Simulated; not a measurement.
# Tc: stress in a strained cell

Tc is deformed so: zz strain of +2 %. What stress and forces result, by LAPW, PAW and all-electron datasets made for the crystal?

Method: DFT PBEsol, scalar-relativistic.

## Step 1: The structure to begin with

It takes space group Fm-3m (No. 225, cubic). Conventional cell: a = 3.900 Å, b = 3.900 Å, c = 3.900 Å, α = 90.00°, β = 90.00°, γ = 90.00°. Tc (site symmetry m-3m) has 12 Tc at 2.76 Å as nearest neighbours.

Coordinates:

```
CELL_PARAMETERS angstrom
0.00000 1.95000 1.95000
1.95000 0.00000 1.95000
1.95000 1.95000 0.00000
ATOMIC_POSITIONS crystal
Tc 0.00000 0.00000 0.00000
```

## Step 2: After the deformation

Space group Fm-3m before, I4/mmm after.

## Step 3: All-electron LAPW

File input.yaml:

```yaml
crystal:
  lattice:
    - [0.0, 1.95, 1.989]
    - [1.95, 0.0, 1.989]
    - [1.95, 1.95, 0.0]
  atoms:
    - { symbol: Tc, position: [0.0, 0.0, 0.0] }
kpoints:
  mp_grid: { grid: [18, 18, 18] }
  band_path:
    path:
      - [0.0, 0.0, 0.0]
      - [0.0, 0.5, 0.5]
      - [0.25, 0.75, 0.5]
      - [0.0, 0.5, 0.0]
      - [0.0, 0.0, 0.0]
      - [0.5, 0.5, 0.0]
      - [0.3701460977, 0.6298539023, 0.0]
      - [-0.3701460977, 0.3701460977, 0.0]
      - [0.0, 0.0, 0.0]
    npoints: 5
scf:
  occupations: { method: fermi_dirac, width: 0.03 }
hamiltonian:
  xc: pbesol
  pseudopotentials: { kind: all_electron, lapw: { basis_error: 0.00025 } }
output:
  forces: true
  stress: true
  eigenvalues: true
```

Run with:

```bash
$ dft run input.yaml --threads 1 --pin off --max-ram 3072MiB --backend cpu --events-out ev --progress --plain --runs-dir out
```

Standard output, shortened:

```text
LAPW: plane waves up to 8.705 Å⁻¹, error target 2.5e-4 eV per atom; small_component_spin mean_spin; Tc in spheres of 1.379 Å, 31 of its electrons in bands, Dirac shells []
[...]
Pseudopotentials: kind: all_electron
Pseudopotential: Tc, LAPW, valence charge 31, Koelling and Harmon's equation, gaussian nucleus
Functional definition: PBEsol
[...]
Crystal: 1 atoms, lattice volume = 15.126 Å³
Basis set: ecut = 288.70119808685496 eV, 169 PW (Γ), exchange–correlation at level 2
Bands: 20, of which v1, the nominal top of the filled ones, is band 16 counted from 1 (15 counted from 0)
Symmetry: 16 space group operations
Space group: I4/mmm (ITA 139), of the structure as read, at distance tolerance 2.5e-5 Å
k-points: 480 of 5832
[...]
SCF iter   1: F=—  HF=-116566.081609 eV  |F-HF|=—  |Δ(HF+E_count)|=         —  Δρ=2.42e-2  dr2=4.24e-2  ethr=1.35e-4  ⟨swp⟩=3.0  Hψ=61412  notcnv=0
[...]
the basis was enlarged: its passes take 683.1 KiB over the memory plan, 1 of 1 planned eigensolver slots
[...]
SCF iter   6: F=-116565.901063 eV  HF=-116565.901063 eV  |F-HF|=6.11e-10  |Δ(HF+E_count)|=   1.54e-7  Δρ=5.33e-6  dr2=2.40e-9  ethr=3.09e-9  ⟨swp⟩=2.0  Hψ=27196  notcnv=0
[...]
NSCF: frozen V_eff on 41 k-points
SCF converged after 6 iterations
Free energy (F): -116565.901063 eV
[...]
E sigma→0 (E₀):  -116565.899407 eV
Entropy (-TS):   -0.003312 eV (-3.312 meV/atom)
Fermi energy:    23.160466 eV
[...]
--- Forces (eV/Å), atoms counted from 1 ---
  atom   1  Tc    -0.00000000    -0.00000000     0.00000000
[...]
--- Stress (GPa, compression-positive) ---
      -18.598717       0.000000      -0.000000
        0.000000     -18.598717      -0.000000
       -0.000000      -0.000000     -22.717919
  P = ⅓ Tr σ = -19.9718 GPa (-199.718 kbar)
--- Band table (eV; the first three rows and the last of 480) ---
  k-point 0: bands = ["-385.7026", "-385.7026", "-385.7008", "-220.0421", "-220.0392", "-220.0252", "-220.0252", "-220.0251", "-43.7080", "-15.1560", "-15.1456", "-15.1456", "15.8654", "21.3474", "21.5858", "21.5858", "23.7801", "24.0844", "37.0397", "41.8165"]
[...]
```

It took 25 s on 1 thread of Intel Xeon 6975P-C (Granite Rapids), shared host; peak memory 0.75 GiB.

This run gives: pressure -19.97 GPa; no gap.

## Step 4: PAW with frozen cores

File input.yaml:

```yaml
crystal:
  lattice:
    - [0.0, 1.95, 1.989]
    - [1.95, 0.0, 1.989]
    - [1.95, 1.95, 0.0]
  atoms:
    - { symbol: Tc, position: [0.0, 0.0, 0.0] }
kpoints:
  mp_grid: { grid: [18, 18, 18] }
scf:
  occupations: { method: fermi_dirac, width: 0.03 }
hamiltonian:
  xc: pbesol
  pseudopotentials: { kind: paw }
output:
  forces: true
  stress: true
  eigenvalues: true
  efg: { contact_densities: true }
```

Run with:

```bash
$ dft run input.yaml --threads 1 --pin off --max-ram 3072MiB --backend cpu --events-out ev --progress --plain --runs-dir out
```

Standard output, shortened:

```text
Tc: output.efg is read without spin–orbit coupling, which moves field gradients at and beside such atoms by some per cent and up to a factor of two; PAW files take it under magnetization.noncollinear and magnetization.spin_orbit
[...]
Pseudopotentials: kind: paw
Pseudopotential: Tc, paw, valence charge 15, recommended cutoff 500 eV (normal)
[... 1 set-up line as earlier in the session ...]
[...]
Crystal: 1 atoms, lattice volume = 15.126 Å³
Basis set: ecut = 500 eV, 363 PW (Γ), exchange–correlation on 48×48×48 points (8 copies of the dense FFT grid, shifted against one another)
Bands: 12, of which v1, the nominal top of the filled ones, is band 8 counted from 1 (7 counted from 0)
[... 2 set-up lines as earlier in the session ...]
k-points: 480 of 5832
[...]
SCF converged after 6 iterations
Free energy (F): -5337.541070 eV
[...]
E sigma→0 (E₀):  -5337.539413 eV
Entropy (-TS):   -0.003313 eV (-3.313 meV/atom)
Fermi energy:    20.943874 eV
[...]
--- Forces (eV/Å), atoms counted from 1 ---
  atom   1  Tc    -0.00000000    -0.00000000    -0.00000000
[...]
--- Stress (GPa, compression-positive) ---
      -18.586072       0.000000      -0.000000
        0.000000     -18.586072      -0.000000
       -0.000000      -0.000000     -22.702789
  P = ⅓ Tr σ = -19.9583 GPa (-199.583 kbar)
--- PAW observables at the nuclei: V_zz in 10²¹ V/m², potentials from the cell's mean, atoms counted from 1 ---
  atom   1  Tc V_zz =    -0.203250   η = 0.0000   by run symmetry: allowed
            electrostatic potential = -6584.011860 V   contact ρ = 681485.193373 e/Å³
--- Band table (eV; the first three rows and the last of 480) ---
  k-point 0: bands = ["-45.9246", "-17.3709", "-17.3604", "-17.3604", "13.6493", "19.1309", "19.3693", "19.3693", "21.5633", "21.8676", "34.8243", "39.6012"]
[...]
```

Run time: 3.4 s. Hardware: 1 thread of Intel Xeon 6975P-C (Granite Rapids), shared host; peak memory 0.41 GiB.

This run gives: pressure -19.96 GPa; no gap; Vzz Tc -0.20 (η = 0.00) (10²¹ V/m²).

## Step 5: Datasets made for this crystal

input.yaml: that of step 4 with these lines changed.

```diff
@@ -13,3 +13,3 @@
   xc: pbesol
-  pseudopotentials: { kind: paw }
+  pseudopotentials: { kind: all_electron, datasets: crystal }
 output:
```

Run with:

```bash
$ dft run input.yaml --threads 1 --pin off --max-ram 3072MiB --backend cpu --events-out ev --progress --plain --runs-dir out
```

Standard output, shortened:

```text
[...]
Tc: output.efg is read without spin–orbit coupling, which moves field gradients at and beside such atoms by some per cent and up to a factor of two; PAW files take it under magnetization.noncollinear and magnetization.spin_orbit
[...]
[... 1 set-up line as earlier in the session ...]
Pseudopotential: Tc, paw, valence charge 15, recommended cutoff 300 eV (normal), Koelling and Harmon's equation, gaussian nucleus
[... 1 set-up line as earlier in the session ...]
[...]
Crystal: 1 atoms, lattice volume = 15.126 Å³
Basis set: ecut = 300 eV, 169 PW (Γ), exchange–correlation on 32×32×32 points (8 copies of the dense FFT grid, shifted against one another)
Bands: 8, of which v1, the nominal top of the filled ones, is band 4 counted from 1 (3 counted from 0)
[... 2 set-up lines as earlier in the session ...]
k-points: 480 of 5832
[...]
Fermi energy:    23.160481 eV
[...]
  The terms above E_closure are by the made datasets' own strengths, without shells solved beside the bands.
--- Forces (eV/Å), atoms counted from 1 ---
  atom   1  Tc    -0.00000000    -0.00000000     0.00000000
[...]
--- Stress (GPa, compression-positive) ---
      -18.593341       0.000000      -0.000000
        0.000000     -18.593341      -0.000000
       -0.000000      -0.000000     -22.713047
  P = ⅓ Tr σ = -19.9666 GPa (-199.666 kbar)
  It holds what live shells' own plane waves past their cutoff add
--- PAW observables at the nuclei: V_zz in 10²¹ V/m², potentials from the cell's mean, atoms counted from 1 ---
  atom   1  Tc V_zz =    -0.176466   η = 0.0000   by run symmetry: allowed
            electrostatic potential = -6579.483727 V   contact ρ = 654282.057879 e/Å³
--- Band table (eV; the first three rows and the last of 480) ---
  k-point 0: bands = ["15.8654", "21.3475", "21.5858", "21.5858", "23.7802", "24.0844"]
[...]
```

It took 9.3 s on 1 thread of Intel Xeon 6975P-C (Granite Rapids), shared host; peak memory 0.57 GiB.

In short: pressure -19.97 GPa; no gap; Vzz Tc -0.18 (η = 0.00) (10²¹ V/m²).

## Step 6: Side by side

Stress (GPa, compression positive):

| method | xx | yy | zz | yz | xz | xy |
| --- | --- | --- | --- | --- | --- | --- |
| LAPW | -18.60 | -18.60 | -22.72 | 0.00 | 0.00 | 0.00 |
| PAW | -18.59 | -18.59 | -22.70 | 0.00 | 0.00 | 0.00 |
| crystal datasets | -18.59 | -18.59 | -22.71 | 0.00 | 0.00 | 0.00 |

```
          method  pressure (GPa)  Vzz Tc (10²¹ V/m²)  SCF cycles, all passes
            LAPW          -19.97                   –                       6
             PAW          -19.96               -0.20                       6
crystal datasets          -19.97               -0.18                       7
```

## Step 7: Results

| quantity | value |
| --- | --- |
| pressure | LAPW -19.97, PAW -19.96, crystal datasets -19.97 GPa |
| largest shear or deviatoric stress (LAPW) | 2.75 GPa |

What this shows: The largest part of the stress beyond the pressure is 2.75 GPa in size, in the zz component. No run of the undeformed cell stands beside it, so the pressure holds what the given cell had before the change. PAW: stress within 0.02 GPa of LAPW. Crystal datasets: stress within 0.01 GPa of LAPW.
